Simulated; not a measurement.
# Bi2Te3: the structure under pressure, part 2 of 4

Aim: for Bi2Te3, follow the structure under pressure; the runs are relaxing cell and atoms and phonons.

DFT LDA, spin-orbit coupling, plane waves, PAW.

**3. Cell and atoms relaxed at 1 GPa**

It takes the final geometry of step 2.

The input, input.yaml:

```yaml
crystal:
  lattice:
    - [2.1837041078, 1.2607621545, 9.8742652219]
    - [-2.1837041078, 1.2607621545, 9.8742652219]
    - [0.0, -2.521524309, 9.8742652218]
  atoms:
    - { symbol: Bi, position: [0.401048458, 0.401048458, 0.401048458] }
    - { symbol: Bi, position: [0.598951542, 0.598951542, 0.598951542] }
    - { symbol: Te, position: [0.0, 0.0, 0.0] }
    - { symbol: Te, position: [0.2068999788, 0.2068999788, 0.2068999788] }
    - { symbol: Te, position: [0.7931000212, 0.7931000212, 0.7931000212] }
scf:
  occupations: { method: gaussian, width: 0.02 }
output:
  forces: true
  stress: true
  eigenvalues: true
hamiltonian:
  xc: lda
magnetization:
  noncollinear: true
  spin_orbit: true
basis:
  ecutwfc: 420
kpoints:
  mp_grid: { grid: [8, 8, 8] }
relax:
  f_tol: 0.002
  max_steps: 60
  cell: { stress_tol: 0.01, p_target: 1 }
```

On the command line:

```sh
$ dft run input.yaml --threads 4 --pin off --max-ram 10240MiB --backend cpu --events-out ev --progress --plain --runs-dir out
```

The program printed:

```text
Warning: RAYON_NUM_THREADS=4 ignored (pool sized by the plan → 4); use --threads N
basis.fft_grid_basis auto: the FFT boxes are laid along the combinations [[1, 0, -1], [0, 1, -1], [0, 0, 1]] of the cell's own vectors, 4.367, 4.367 and 10.191 Å long. The dense box has 30×30×72 points. Along the cell's own vectors, as sized, it would have 72×72×72, 5.76 times as many. Of the 12 symmetry operations that the crystal satisfies within crystal.symmetry.tolerance (time reversal apart; of a slab, those that keep its plane) the dense box along the cell's own vectors carries 12, and the one as laid loses 8 of those. basis.fft_grid_basis: typed keeps the cell's own vectors: state it where this run's energies or levels are differenced outside the engine with another run's, or held beside a run that keeps those vectors.
Engine: dft, aarch64-unknown-linux-gnu
Pseudopotentials: kind: paw_fr
Pseudopotential: Bi, paw_fr, valence charge 15, recommended cutoff 420 eV (normal), Bi.paw#standard-fr
Pseudopotential: Te, paw_fr, valence charge 16, recommended cutoff 420 eV (normal), Te.paw#standard-fr
Functional definition: SPW92
  exchange = slater_x
  correlation = pw_c
non-collinear run that drives no moment, with spin-orbit: no starting moment large enough to seed its density (crystal.atoms[].spin), no starting occupations that ask for one, no magnetisation constraint and no magnetic field, so the semilocal B_xc is pinned to zero
Crystal: 5 atoms, lattice volume = 163.111 Å³
Basis set: ecut = 420 eV, 3213 PW (Γ), FFT grids on a1−a3, a2−a3, a3
Bands: 94, of which v1, the nominal top of the filled ones, is band 78 counted from 1 (77 counted from 0)
Symmetry: 12 space group operations + 12 with time reversal
Magnetic group: BNS 166.98 (UNI 1328), of the structure as read, at distance tolerance 5.5e-5 Å
k-points: 65 of 512
Projection manifold: j_resolved (fully-relativistic pseudo-atomic orbitals)
Non-local potential: Bi, projectors of the file, l = 0: 2, l = 1: 4, l = 2: 4, l = 3: 4
Non-local potential: Te, projectors of the file, l = 0: 2, l = 1: 4, l = 2: 4, l = 3: 4
PAW form: soft (Blöchl's): semilocal exchange-correlation on the pseudo side does not see the compensation charge
PAW frozen core: Bi, regenerated for the run's functional, and the local potential with it (the file was generated under x = pbe(κ = 0.804, μ = 0.2195149727645171), c = pbe(β = 0.06672455060314922))
PAW frozen core: Te, regenerated for the run's functional, and the local potential with it (the file was generated under x = pbe(κ = 0.804, μ = 0.2195149727645171), c = pbe(β = 0.06672455060314922))
PAW one-centre angular grid: Bi, 590 points (default); XC on 64 Gauss nodes
PAW one-centre angular grid: Te, 590 points (default); XC on 64 Gauss nodes
Initial density: superposition of atomic densities (chi_scale 0.1, normalization cell, long waves kept (reshape's long-wave potential 0.06 eV rms))
Initial wavefunctions: pseudopotential atomic-orbital guess
Functional: x = slater, c = lda
SCF iter   1: F=—  HF=-44741.863559 eV  |F-HF|=—  |Δ(HF+E_count)|=         —  Δρ=1.31e-2  dr2=5.18e-1  dr2_m=0.00e0 (ungated)  ethr=3.10e-3  |M|=0.00e0 ∫|m|=0.00e0 μB  |m|>n=0.0e0 m-floor=0.0e0 τ_xc=0.0e0  β_m=0.30  ⟨swp⟩=7.7  Hψ=14819  notcnv=0  defer=164
preconditioner: auto → Resta (q_TF=auto, 2.413 Å⁻¹)  ε∞=4.2  [insulator: Δε(μ)=0.110 eV  Ē_g=8.589 eV  σ=0.020 eV  W_gap=1.00  n_scr=42 (ndim 8)  ℏωp=15.4 eV  f_vac=0.003  D(μ)=0.00/eV (n_scr^D=0)  ε∞_Penn≈4.2]
spin=Noncollinear: Resta preconditioning applied to the charge; magnetization (m_x, m_y, m_z) channels mix plain (no charge-response kernel on spin).
SCF iter   2: F=—  HF=-44741.794865 eV  |F-HF|=—  |Δ(HF+E_count)|=   6.87e-2  Δρ=9.32e-3  dr2=1.74e-1  dr2_m=0.00e0 (ungated)  ethr=6.64e-4  |M|=0.00e0 ∫|m|=0.00e0 μB  |m|>n=0.0e0 m-floor=0.0e0 τ_xc=0.0e0  β_m=0.53  ⟨swp⟩=2.0  Hψ=3760  notcnv=0  defer=648
SCF iter   3: F=—  HF=-44741.758162 eV  |F-HF|=—  |Δ(HF+E_count)|=   3.67e-2  Δρ=3.16e-3  dr2=3.03e-2  dr2_m=0.00e0 (ungated)  ethr=2.23e-4  |M|=0.00e0 ∫|m|=0.00e0 μB  |m|>n=0.0e0 m-floor=0.0e0 τ_xc=0.0e0  β_m=0.57  ⟨swp⟩=2.0  Hψ=3501  notcnv=0  defer=650
SCF iter   4: F=—  HF=-44741.754406 eV  |F-HF|=—  |Δ(HF+E_count)|=   3.76e-3  Δρ=9.55e-4  dr2=1.97e-3  dr2_m=0.00e0 (ungated)  ethr=3.88e-5  |M|=0.00e0 ∫|m|=0.00e0 μB  |m|>n=0.0e0 m-floor=0.0e0 τ_xc=0.0e0  β_m=0.73  ⟨swp⟩=2.5  Hψ=3331  notcnv=0  defer=650
SCF iter   5: F=—  HF=-44741.754370 eV  |F-HF|=—  |Δ(HF+E_count)|=   3.58e-5  Δρ=2.18e-4  dr2=1.36e-4  dr2_m=0.00e0 (ungated)  ethr=2.52e-6  |M|=0.00e0 ∫|m|=0.00e0 μB  |m|>n=0.0e0 m-floor=0.0e0 τ_xc=0.0e0  β_m=0.75  ⟨swp⟩=2.0  Hψ=3441  notcnv=0  defer=650
SCF iter   6: F=—  HF=-44741.754370 eV  |F-HF|=—  |Δ(HF+E_count)|=   4.10e-7  Δρ=8.54e-5  dr2=1.52e-5  dr2_m=0.00e0 (ungated)  ethr=1.74e-7  |M|=0.00e0 ∫|m|=0.00e0 μB  |m|>n=0.0e0 m-floor=0.0e0 τ_xc=0.0e0  β_m=0.86  ⟨swp⟩=2.0  Hψ=4485  notcnv=0  defer=650
SCF iter   7: F=—  HF=-44741.754491 eV  |F-HF|=—  |Δ(HF+E_count)|=   1.21e-4  Δρ=1.57e-5  dr2=4.57e-7  dr2_m=0.00e0 (ungated)  ethr=1.95e-8  |M|=0.00e0 ∫|m|=0.00e0 μB  |m|>n=0.0e0 m-floor=0.0e0 τ_xc=0.0e0  β_m=0.93  ⟨swp⟩=2.0  Hψ=3429  notcnv=0  defer=650
SCF iter   8: F=-44741.754491 eV  HF=-44741.754491 eV  |F-HF|=3.45e-9  |Δ(HF+E_count)|=   1.86e-7  Δρ=3.08e-6  dr2=1.52e-8  dr2_m=0.00e0 (ungated)  ethr=1.28e-10  |M|=0.00e0 ∫|m|=0.00e0 μB  |m|>n=0.0e0 m-floor=0.0e0 τ_xc=0.0e0  ⟨swp⟩=13.0  Hψ=16797  notcnv=0
SCF 1 converged in 8 iterations: F = -44741.754491 eV  dr2 = 1.52e-8
relax step   1: F+E_penalty+E_count = -44741.75449110 eV  Δ(F+E_penalty+E_count) = +0.000e0 eV  max|allowed force component| = 3.562e-4 eV/Å  Δτ_max = 0.0000 Å  P = -0.004 GPa  Ω = 163.111 Å³  (8 SCF iters, dr2 threshold 1.00e-7 eV, accepted)
[... 15 lines left out ...]
relax step   2: F+E_penalty+E_count = -44741.72763374 eV  Δ(F+E_penalty+E_count) = +2.686e-2 eV  max|allowed force component| = 1.187e-1 eV/Å  Δτ_max = 0.0075 Å  P = +1.820 GPa  Ω = 157.850 Å³  energy of the carried Pulay correction = +1.134e-3 eV  (6 SCF iters, dr2 threshold 5.00e-7 eV, accepted)
[... 12 lines left out ...]
relax step   3: F+E_penalty+E_count = -44741.74561651 eV  Δ(F+E_penalty+E_count) = -1.798e-2 eV  max|allowed force component| = 1.489e-2 eV/Å  Δτ_max = 0.0090 Å  P = +0.979 GPa  Ω = 159.847 Å³  energy of the carried Pulay correction = +6.959e-4 eV  (5 SCF iters, dr2 threshold 5.00e-7 eV, accepted)
[... 11 lines left out ...]
relax step   4: F+E_penalty+E_count = -44741.74521018 eV  Δ(F+E_penalty+E_count) = +4.063e-4 eV  max|allowed force component| = 6.471e-3 eV/Å  Δτ_max = 0.0031 Å  P = +0.992 GPa  Ω = 159.760 Å³  energy of the carried Pulay correction = +7.150e-4 eV  (5 SCF iters, dr2 threshold 1.39e-8 eV, accepted)
[... 11 lines left out ...]
relax step   5: F+E_penalty+E_count = -44741.74478456 eV  Δ(F+E_penalty+E_count) = +4.256e-4 eV  max|allowed force component| = 3.205e-4 eV/Å  Δτ_max = 0.0022 Å  P = +1.006 GPa  Ω = 159.686 Å³  energy of the carried Pulay correction = +7.314e-4 eV  (5 SCF iters, dr2 threshold 2.62e-9 eV, accepted)
[... 12 lines left out ...]
relax step   6: F+E_penalty+E_count = -44741.74404252 eV  Δ(F+E_penalty+E_count) = +7.420e-4 eV  max|allowed force component| = 3.480e-4 eV/Å  Δτ_max = 0.0000 Å  P = +1.006 GPa  Ω = 159.686 Å³  stress off target by 9.64e-3 GPa  SCF on the basis re-selected at this cell (its energy is not comparable with the rows above)  (7 SCF iters)
basis re-selected at this cell: Δ(F+E_penalty+E_count) = +7.420e-4 eV, ΔP = -0.000 GPa vs the last step (what re-selecting the basis moved, of the pressure what is left beyond the Pulay correction that the steps carried, after the strain that the cell walked since its last selection, with what the two solves' SCF thresholds leave and, on support functions, any second-order correction that the steps lacked; it is no measure of the basis error at this ecutwfc). This SCF's stress stands 9.64e-3 GPa from its target on what of the cell is left free (relax.cell.stress_tol is 1.00e-2 GPa) and its largest allowed force component is 3.48e-4 eV/Å (relax.f_tol is 2.00e-3 eV/Å): within both
SCF converged after 7 iterations
Magnetization: |M| = 0.0000 μB,  M = (+0.0000, +0.0000, +0.0000) μB
Absolute magnetization: 0.0000 μB (∫|m|)
  site 0: m = (+0.0000, +0.0000, +0.0000) μB, |m| = 0.0000 μB  (R = 1.26 Å)
  site 1: m = (+0.0000, +0.0000, +0.0000) μB, |m| = 0.0000 μB  (R = 1.26 Å)
  site 2: m = (+0.0000, +0.0000, +0.0000) μB, |m| = 0.0000 μB  (R = 1.32 Å)
  site 3: m = (+0.0000, +0.0000, +0.0000) μB, |m| = 0.0000 μB  (R = 1.26 Å)
  site 4: m = (+0.0000, +0.0000, +0.0000) μB, |m| = 0.0000 μB  (R = 1.26 Å)
Free energy (F): -44741.744043 eV
Harris-Foulkes:  -44741.744043 eV  (|F-HF|=0.00e0)
Internal energy: -44741.744042 eV  (E = F + TS)
E sigma→0 (E₀):  -44741.744043 eV
Entropy (-TS):   -0.000000 eV (-0.000 meV/atom)
Fermi energy:    9.759314 eV
--- Per-component energies (eV) ---
  E_band       = -943.518418
  E_kinetic    = 1157.238304
  E_local      = -6597.083716  (includes V_loc(G=0)·N_el)
  E_nonlocal   = 218.508280
  E_hartree    = 3307.034706
  E_xc         = -676.790057
  E_vxc        = -608.422240  (∫ρ·V_xc dr)
  E_paw        = -34325.021126  (= ΣΔE_a)
  E_vpaw       = -1727.826894  (= ΣTr[D̂ρ^β])
  E_aug_tail   = -0.001537  (compensation charges beyond the density's cutoff)
  E_ewald      = -7827.737498
  E_core_change = 2.108602  (= ΣΔE_core)
  E_smearing   = -0.000000  (= −TS)
  E_closure    = -0.000000  (closes the sum)
  Σ components = -44741.744043   (vs F -44741.744043, Δ=0.00e0)
--- Forces (eV/Å), atoms counted from 1 ---
  atom   1  Bi     0.00000000     0.00000000    -0.00034804
  atom   2  Bi     0.00000000    -0.00000000     0.00034804
  atom   3  Te     0.00000000     0.00000000    -0.00000000
  atom   4  Te     0.00000000     0.00000000    -0.00033621
  atom   5  Te     0.00000000    -0.00000000     0.00033621
  max |Σ_I F_I| component: 2.31e-18 eV/Å
--- Stress (GPa, compression-positive) ---
        1.004362       0.000000       0.000000
        0.000000       1.004362      -0.000000
        0.000000      -0.000000       1.009635
  P = ⅓ Tr σ = 1.0061 GPa (10.061 kbar)
--- Band table (eV; the first three rows and the last of 65) ---
  k-point 0: bands = ["-27.7819", "-27.7819", "-27.7767", "-27.7767", "-27.7652", "-27.7652", "-27.7620", "-27.7620", "-27.5285", "-27.5285", "-27.4997", "-27.4997", "-26.3071", "-26.3071", "-26.3051", "-26.3051", "-26.3042", "-26.3042", "-26.2935", "-26.2935", "-26.2841", "-26.2841", "-26.2838", "-26.2838", "-26.0554", "-26.0554", "-26.0447", "-26.0447", "-26.0179", "-26.0179", "-14.6164", "-14.6164", "-14.6158", "-14.6158", "-14.6104", "-14.6104", "-14.6098", "-14.6098", "-11.6230", "-11.6230", "-11.6209", "-11.6209", "-11.6113", "-11.6113", "-11.6110", "-11.6110", "-11.6039", "-11.6039", "-11.6016", "-11.6016", "-3.7522", "-3.7522", "-2.8128", "-2.8128", "-1.9751", "-1.9751", "1.0084", "1.0084", "1.3432", "1.3432", "6.9492", "6.9492", "6.9507", "6.9507", "7.8825", "7.8825", "8.2250", "8.2250", "8.2950", "8.2950", "8.5240", "8.5240", "8.5834", "8.5834", "9.0510", "9.0510", "9.2824", "9.2824", "10.0298", "10.0298", "10.6876", "10.6876", "10.7297", "10.7297", "10.9766", "10.9766", "12.4974", "12.4974", "12.7282", "12.7282", "14.6632", "14.6632", "14.9571", "14.9571"]
[... 3 lines left out ...]
--- Relaxed structure (5 steps of the walk, 5 accepted, 1 SCFs on fresh bases) ---
  F+E_penalty+E_count = -44741.74404252 eV   max|allowed force component| = 3.480e-4 eV/Å   (the final SCF, on the basis selected at the relaxed cell)
  cell:  # Å, volume = 159.6858 Å³
    - [2.1679798248795343, 1.2516837353622252, 9.807657771635885]
    - [-2.1679798248795343, 1.2516837353622252, 9.807657771635885]
    - [4.153930859592701e-34, -2.5033674711134086, 9.807657771586246]
  atoms:
    - { symbol: Bi, position: [0.4012093375039981, 0.4012093375039981, 0.40120933750399806] }
    - { symbol: Bi, position: [0.5987906624960021, 0.5987906624960021, 0.598790662496002] }
    - { symbol: Te, position: [4.09922968439294e-20, 4.09922968439294e-20, 4.0992296835060384e-20] }
    - { symbol: Te, position: [0.20616418254601693, 0.20616418254601693, 0.20616418254601693] }
    - { symbol: Te, position: [0.7938358174539832, 0.7938358174539832, 0.7938358174539832] }
```

Run time: 5.7 min. Hardware: 4 threads of Arm Neoverse V1, shared host; peak memory 2 GiB.

The steps of the relaxation:

```csv
step,E - E(step 1) (eV/cell),largest force component (eV/Å),pressure (GPa),volume (Å³)
1,0.0000,0.0004,0.00,163.11
2,0.0269,0.1187,1.82,157.85
3,0.0089,0.0149,0.98,159.85
4,0.0093,0.0065,0.99,159.76
5,0.0097,0.0003,1.01,159.69
6,0.0104,0.0003,1.01,159.69
```

Step 1 is the start. Step 6 repeats the geometry before it on a plane-wave basis chosen anew for that cell, so its energy need not be comparable with the rows above.

Lengths and angles in the start's conventional setting:

«Before» is this run's own start.

|  | before | after | change |
| --- | --- | --- | --- |
| a (Å) | 4.367 | 4.336 | -0.7 % |
| b (Å) | 4.367 | 4.336 | -0.7 % |
| c (Å) | 29.623 | 29.423 | -0.7 % |
| volume (Å³/atom) | 32.62 | 31.94 | -2.1 % |
| shortest distance (Å) | 3.063 | 3.051 | -0.4 % |
| space group (0.01 Å) | R-3m | R-3m | same |

The run keeps the 12 symmetry operations of the start, so it could not have lowered the symmetry.

(Part 2 of 4 ends here.)
